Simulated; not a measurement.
# ZnCo3: magnetic order and moments, part 2 of 2

The task, for ZnCo3: see how the held total moment moves the results.

DFT PBEsol, scalar-relativistic, plane waves, PAW. Earlier steps stand in the parts before.

**7. Held total moment set to 6 μB**

input.yaml reads:

```yaml
crystal:
  lattice:
    - [0.0, 2.844629, 2.844629]
    - [2.844629, 0.0, 2.844629]
    - [2.844629, 2.844629, 0.0]
  atoms:
    - { symbol: Zn, position: [0.0, 0.0, 0.0] }
    - { symbol: Co, position: [0.25, 0.25, 0.25] }
    - { symbol: Co, position: [0.75, 0.75, 0.75] }
    - { symbol: Co, position: [0.5, 0.5, 0.5] }
basis:
  ecutwfc: 420
kpoints:
  mp_grid: { grid: [12, 12, 12] }
hamiltonian:
  xc: pbesol
scf:
  occupations: { method: gaussian, width: 0.1 }
  lower_state_search: "off"
output:
  forces: true
  stress: true
  eigenvalues: true
magnetization:
  spin_polarized: true
  initial_magnetization: 6.0
  spin_locking: { lock_magnetization: hard }
```

Run with:

```console
> dft run input.yaml --threads 1 --pin off --max-ram 2560MiB --backend cpu --events-out ev --progress --plain --runs-dir out
```

Output, shortened:

```text
Warning: output.stress: scf.convergence.dr2_threshold = 1e-7 eV (the SCF's general default) is looser than the 4e-10 eV advised for a printed stress (1e-10 eV for each atom of the cell: 4). What an SCF threshold leaves in a stress goes as its square root, and in the free energy as the [...]
Warning: RAYON_NUM_THREADS=1 ignored (pool sized by the plan → 1); use --threads N
[...]
Pseudopotentials: kind: paw
Pseudopotential: Zn, paw, valence charge 12, recommended cutoff 420 eV (normal), Zn.paw
Pseudopotential: Co, paw, valence charge 17, recommended cutoff 420 eV (normal), Co.paw
Functional definition: PBEsol
[...]
Crystal: 4 atoms, lattice volume = 46.037 Å³
Basis set: ecut = 420 eV, 893 PW (Γ), exchange–correlation on 54×54×54 points (8 copies of the dense FFT grid, shifted against one another)
Bands: 42, of which v1, the nominal top of the filled ones, is band 32 counted from 1 (31 counted from 0)
Symmetry: 48 space group operations
Space group: Fm-3m (ITA 225), of the structure as read, at distance tolerance 3.6e-5 Å
[...]
Magnetization: 6.0000 μB (34.5000 up, 28.5000 down)
Absolute magnetization: 6.1218 μB (∫|ρ↑−ρ↓|, with the PAW one-centre terms)
Spin contamination: 0.0684 ħ² per cell (⟨S²⟩ above its minimum at these occupations)
Per-site moments (μB) at R_I (Å): [(0.026806966611864515, 1.0162024035660435), (1.8923928019019032, 1.0162024035660437), (1.8923928019019025, 1.0162024035660435), (2.173884332949337, 1.0162024035660437)]
Free energy (F): -18559.225787 eV
[...]
E sigma→0 (E₀):  -18559.215686 eV
Entropy (-TS):   -0.020202 eV (-5.051 meV/atom)
Fermi energy:    17.083782 (↑ 17.626782, ↓ 16.540782) eV
[...]
--- Forces (eV/Å), atoms counted from 1 ---
  atom   1  Zn    -0.00000000    -0.00000000     0.00000000
  atom   2  Co     0.00000000    -0.00000000    -0.00000000
  atom   3  Co     0.00000000     0.00000000     0.00000000
  atom   4  Co     0.00000000    -0.00000000     0.00000000
[...]
--- Stress (GPa, compression-positive) ---
       -2.938459      -0.000000       0.000000
       -0.000000      -2.938459      -0.000000
        0.000000       0.000000      -2.938459
  P = ⅓ Tr σ = -2.9385 GPa (-29.385 kbar)
--- Band table (eV; the first three rows and the last of 144) ---
[...]
```

Wall time 9.3 s (1 thread of Intel Xeon 6975P-C (Granite Rapids), shared host); peak memory 0.59 GiB.

This run gives -4639.8039 eV/atom at zero smearing, pressure -2.94 GPa and no gap on the mesh. Site moments in spheres: Co +1.89 (×2), Co +2.17 μB; cell moment 6.00 μB.

**8. Held total moment: 7.5 μB**

input.yaml, as its differences from that of step 7:

```diff
@@ -25,3 +25,3 @@
   spin_polarized: true
-  initial_magnetization: 6.0
+  initial_magnetization: 7.5
   spin_locking: { lock_magnetization: hard }
```

Run with:

```console
> dft run input.yaml --threads 1 --pin off --max-ram 2560MiB --backend cpu --events-out ev --progress --plain --runs-dir out
```

Output, shortened:

```text
[...]
SCF converged after 15 iterations
Stability checked in part: among states of this total moment the steps that led to this state did not find it unstable. No probe was made; neither looks for a lower state of another moment (fixed_total_moment; see scf.lower_state_search)
Magnetization: 7.5000 μB (35.2500 up, 27.7500 down)
Absolute magnetization: 7.5000 μB (∫|ρ↑−ρ↓|, with the PAW one-centre terms)
Spin contamination: 0.0445 ħ² per cell (⟨S²⟩ above its minimum at these occupations)
Per-site moments (μB) at R_I (Å): [(0.12535372640970333, 1.0162024035660435), (2.3013159984564546, 1.0162024035660437), (2.3013159984564555, 1.0162024035660435), (2.427930608234569, 1.0162024035660437)]
Free energy (F): -18557.828920 eV
[...]
E sigma→0 (E₀):  -18557.820451 eV
Entropy (-TS):   -0.016938 eV (-4.235 meV/atom)
Fermi energy:    17.591915 (↑ 18.975310, ↓ 16.208520) eV
[...]
--- Forces (eV/Å), atoms counted from 1 ---
  atom   1  Zn    -0.00000000    -0.00000000     0.00000000
  atom   2  Co    -0.00000000     0.00000000     0.00000000
  atom   3  Co    -0.00000000     0.00000000     0.00000000
  atom   4  Co     0.00000000    -0.00000000    -0.00000000
[...]
--- Stress (GPa, compression-positive) ---
        5.381526      -0.000000      -0.000000
        0.000000       5.381526      -0.000000
        0.000000       0.000000       5.381526
  P = ⅓ Tr σ = 5.3815 GPa (53.815 kbar)
--- Band table (eV; the first three rows and the last of 144) ---
[...]
```

It took 10 s on 1 thread of Intel Xeon 6975P-C (Granite Rapids), shared host; peak memory 0.59 GiB.

Result: -4639.4551 eV/atom at zero smearing, pressure 5.38 GPa and no gap on the mesh. Site moments in spheres: Zn +0.13, Co +2.30 (×2), Co +2.43 μB; cell moment 7.50 μB.

**9. Held total moment set to 9 μB**

input.yaml, as its differences from that of step 8:

```diff
@@ -25,3 +25,3 @@
   spin_polarized: true
-  initial_magnetization: 7.5
+  initial_magnetization: 9.0
   spin_locking: { lock_magnetization: hard }
```

Run with:

```console
> dft run input.yaml --threads 1 --pin off --max-ram 2560MiB --backend cpu --events-out ev --progress --plain --runs-dir out
```

Output, shortened:

```text
Warning: output.stress: scf.convergence.dr2_threshold = 1e-7 eV (the SCF's general default) is looser than the 4e-10 eV advised for a printed stress (1e-10 eV for each atom of the cell: 4). What an SCF threshold leaves in a stress goes as its square root, and in the free energy as the [...]
Warning: RAYON_NUM_THREADS=1 ignored (pool sized by the plan → 1); use --threads N
[...]
Pseudopotentials: kind: paw
Pseudopotential: Zn, paw, valence charge 12, recommended cutoff 420 eV (normal), Zn.paw
Pseudopotential: Co, paw, valence charge 17, recommended cutoff 420 eV (normal), Co.paw
Functional definition: PBEsol
[...]
Crystal: 4 atoms, lattice volume = 46.037 Å³
Basis set: ecut = 420 eV, 893 PW (Γ), exchange–correlation on 54×54×54 points (8 copies of the dense FFT grid, shifted against one another)
Bands: 44, of which v1, the nominal top of the filled ones, is band 32 counted from 1 (31 counted from 0)
Symmetry: 48 space group operations
Space group: Fm-3m (ITA 225), of the structure as read, at distance tolerance 3.6e-5 Å
[...]
Magnetization: 9.0000 μB (36.0000 up, 27.0000 down)
Absolute magnetization: 9.0000 μB (∫|ρ↑−ρ↓|, with the PAW one-centre terms)
Spin contamination: 0.0287 ħ² per cell (⟨S²⟩ above its minimum at these occupations)
Per-site moments (μB) at R_I (Å): [(0.2599452955926267, 1.0162024035660435), (2.651125438009438, 1.0162024035660437), (2.651125438009439, 1.0162024035660435), (2.666743680404241, 1.0162024035660437)]
Free energy (F): -18554.772599 eV
[...]
E sigma→0 (E₀):  -18554.758857 eV
Entropy (-TS):   -0.027483 eV (-6.871 meV/atom)
Fermi energy:    18.550874 (↑ 21.268307, ↓ 15.833442) eV
[...]
--- Forces (eV/Å), atoms counted from 1 ---
  atom   1  Zn    -0.00000000     0.00000000     0.00000000
  atom   2  Co    -0.00000000     0.00000000    -0.00000000
  atom   3  Co     0.00000000     0.00000000     0.00000000
  atom   4  Co     0.00000000    -0.00000000     0.00000000
[...]
--- Stress (GPa, compression-positive) ---
       18.295991       0.000000       0.000000
        0.000000      18.295991       0.000000
       -0.000000       0.000000      18.295991
  P = ⅓ Tr σ = 18.2960 GPa (182.960 kbar)
--- Band table (eV; the first three rows and the last of 144) ---
[...]
```

Run time: 10 s. Hardware: 1 thread of Intel Xeon 6975P-C (Granite Rapids), shared host; peak memory 0.6 GiB.

This run gives -4638.6897 eV/atom at zero smearing, pressure 18.30 GPa and no gap on the mesh. Site moments in spheres: Zn +0.26, Co +2.65 (×2), Co +2.67 μB; cell moment 9.00 μB.

**10. Held total moment set to 10.5 μB**

input.yaml, as its differences from that of step 9:

```diff
@@ -25,3 +25,3 @@
   spin_polarized: true
-  initial_magnetization: 9.0
+  initial_magnetization: 10.5
   spin_locking: { lock_magnetization: hard }
```

Run with:

```console
> dft run input.yaml --threads 1 --pin off --max-ram 2560MiB --backend cpu --events-out ev --progress --plain --runs-dir out
```

Output, shortened:

```text
Warning: output.stress: scf.convergence.dr2_threshold = 1e-7 eV (the SCF's general default) is looser than the 4e-10 eV advised for a printed stress (1e-10 eV for each atom of the cell: 4). What an SCF threshold leaves in a stress goes as its square root, and in the free energy as the [...]
Warning: RAYON_NUM_THREADS=1 ignored (pool sized by the plan → 1); use --threads N
[...]
Pseudopotentials: kind: paw
Pseudopotential: Zn, paw, valence charge 12, recommended cutoff 420 eV (normal), Zn.paw
Pseudopotential: Co, paw, valence charge 17, recommended cutoff 420 eV (normal), Co.paw
Functional definition: PBEsol
[...]
Crystal: 4 atoms, lattice volume = 46.037 Å³
Basis set: ecut = 420 eV, 893 PW (Γ), exchange–correlation on 54×54×54 points (8 copies of the dense FFT grid, shifted against one another)
Bands: 45, of which v1, the nominal top of the filled ones, is band 32 counted from 1 (31 counted from 0)
Symmetry: 48 space group operations
Space group: Fm-3m (ITA 225), of the structure as read, at distance tolerance 3.6e-5 Å
[...]
Magnetization: 10.5000 μB (36.7500 up, 26.2500 down)
Absolute magnetization: 10.5000 μB (∫|ρ↑−ρ↓|, with the PAW one-centre terms)
Spin contamination: 0.0198 ħ² per cell (⟨S²⟩ above its minimum at these occupations)
Per-site moments (μB) at R_I (Å): [(0.4112420643194187, 1.0162024035660435), (2.9790443097529744, 1.0162024035660437), (2.979044309752972, 1.0162024035660435), (2.9270735564156567, 1.0162024035660437)]
Free energy (F): -18550.281449 eV
[...]
E sigma→0 (E₀):  -18550.269841 eV
Entropy (-TS):   -0.023215 eV (-5.804 meV/atom)
Fermi energy:    18.813441 (↑ 22.097577, ↓ 15.529304) eV
[...]
--- Forces (eV/Å), atoms counted from 1 ---
  atom   1  Zn    -0.00000000     0.00000000    -0.00000000
  atom   2  Co    -0.00000000    -0.00000000     0.00000000
  atom   3  Co    -0.00000000     0.00000000     0.00000000
  atom   4  Co     0.00000000    -0.00000000     0.00000000
[...]
--- Stress (GPa, compression-positive) ---
       37.351936      -0.000000       0.000000
       -0.000000      37.351936      -0.000000
        0.000000       0.000000      37.351936
  P = ⅓ Tr σ = 37.3519 GPa (373.519 kbar)
--- Band table (eV; the first three rows and the last of 144) ---
[...]
```

Run time: 11 s. Hardware: 1 thread of Intel Xeon 6975P-C (Granite Rapids), shared host; peak memory 0.59 GiB.

This run gives -4637.5675 eV/atom at zero smearing, pressure 37.35 GPa and no gap on the mesh. Site moments in spheres: Zn +0.41, Co +2.98 (×2), Co +2.93 μB; cell moment 10.50 μB.

**11. Held total moment set to 12 μB**

input.yaml, as its differences from that of step 10:

```diff
@@ -25,3 +25,3 @@
   spin_polarized: true
-  initial_magnetization: 10.5
+  initial_magnetization: 12.0
   spin_locking: { lock_magnetization: hard }
```

Run with:

```console
> dft run input.yaml --threads 1 --pin off --max-ram 2560MiB --backend cpu --events-out ev --progress --plain --runs-dir out
```

Output, shortened:

```text
[...]
SCF converged after 14 iterations
Stability checked in part: among states of this total moment the steps that led to this state did not find it unstable. No probe was made; neither looks for a lower state of another moment (fixed_total_moment; see scf.lower_state_search)
Magnetization: 12.0000 μB (37.5000 up, 25.5000 down)
Absolute magnetization: 12.0000 μB (∫|ρ↑−ρ↓|, with the PAW one-centre terms)
Spin contamination: 0.0133 ħ² per cell (⟨S²⟩ above its minimum at these occupations)
Per-site moments (μB) at R_I (Å): [(0.5645668385323488, 1.0162024035660435), (3.281107604661944, 1.0162024035660437), (3.281107604661944, 1.0162024035660435), (3.184469420232909, 1.0162024035660437)]
Free energy (F): -18544.874124 eV
[...]
E sigma→0 (E₀):  -18544.866544 eV
Entropy (-TS):   -0.015161 eV (-3.790 meV/atom)
Fermi energy:    19.109851 (↑ 23.085051, ↓ 15.134652) eV
[...]
--- Forces (eV/Å), atoms counted from 1 ---
  atom   1  Zn    -0.00000000    -0.00000000     0.00000000
  atom   2  Co     0.00000000    -0.00000000     0.00000000
  atom   3  Co    -0.00000000     0.00000000     0.00000000
  atom   4  Co     0.00000000    -0.00000000     0.00000000
[...]
--- Stress (GPa, compression-positive) ---
       56.856368       0.000000      -0.000000
       -0.000000      56.856368       0.000000
       -0.000000       0.000000      56.856368
  P = ⅓ Tr σ = 56.8564 GPa (568.564 kbar)
--- Band table (eV; the first three rows and the last of 144) ---
[...]
```

Run time: 10 s. Hardware: 1 thread of Intel Xeon 6975P-C (Granite Rapids), shared host; peak memory 0.6 GiB.

Read-out: -4636.2166 eV/atom at zero smearing, pressure 56.86 GPa and no gap on the mesh. Site moments in spheres: Zn +0.56, Co +3.28 (×2), Co +3.18 μB; cell moment 12.00 μB.

**12. What the held total moment changes**

The total moment of the cell is held at each value, at fixed atoms.

| held moment (μB/cell) | energy above the lowest (meV/atom) | pressure (GPa) |
| --- | --- | --- |
| 0.00 | 215 | -14.3 |
| 1.50 | 170 | -13.7 |
| 3.00 | 70.6 | -12.0 |
| 4.50 | 0.00 | -8.7 |
| 6.00 | 91.4 | -2.9 |
| 7.50 | 440 | 5.4 |
| 9.00 | 1206 | 18.3 |
| 10.50 | 2328 | 37.4 |
| 12.00 | 3679 | 56.9 |

**13. Outcome**

This closing draws on all 2 parts.

```
                    quantity         value
held moment of lowest energy  4.50 μB/cell
```

The energy is lowest at 4.50 μB per cell on this grid, 215 meV/atom under the state without net moment. The pressure climbs by 71.1 GPa from the first to the last point: a larger moment wants a larger cell. The listed cell is far from this method's equilibrium (-8.7 GPa, forces up to 0.00 eV/Å), so its values are not those of the relaxed crystal.
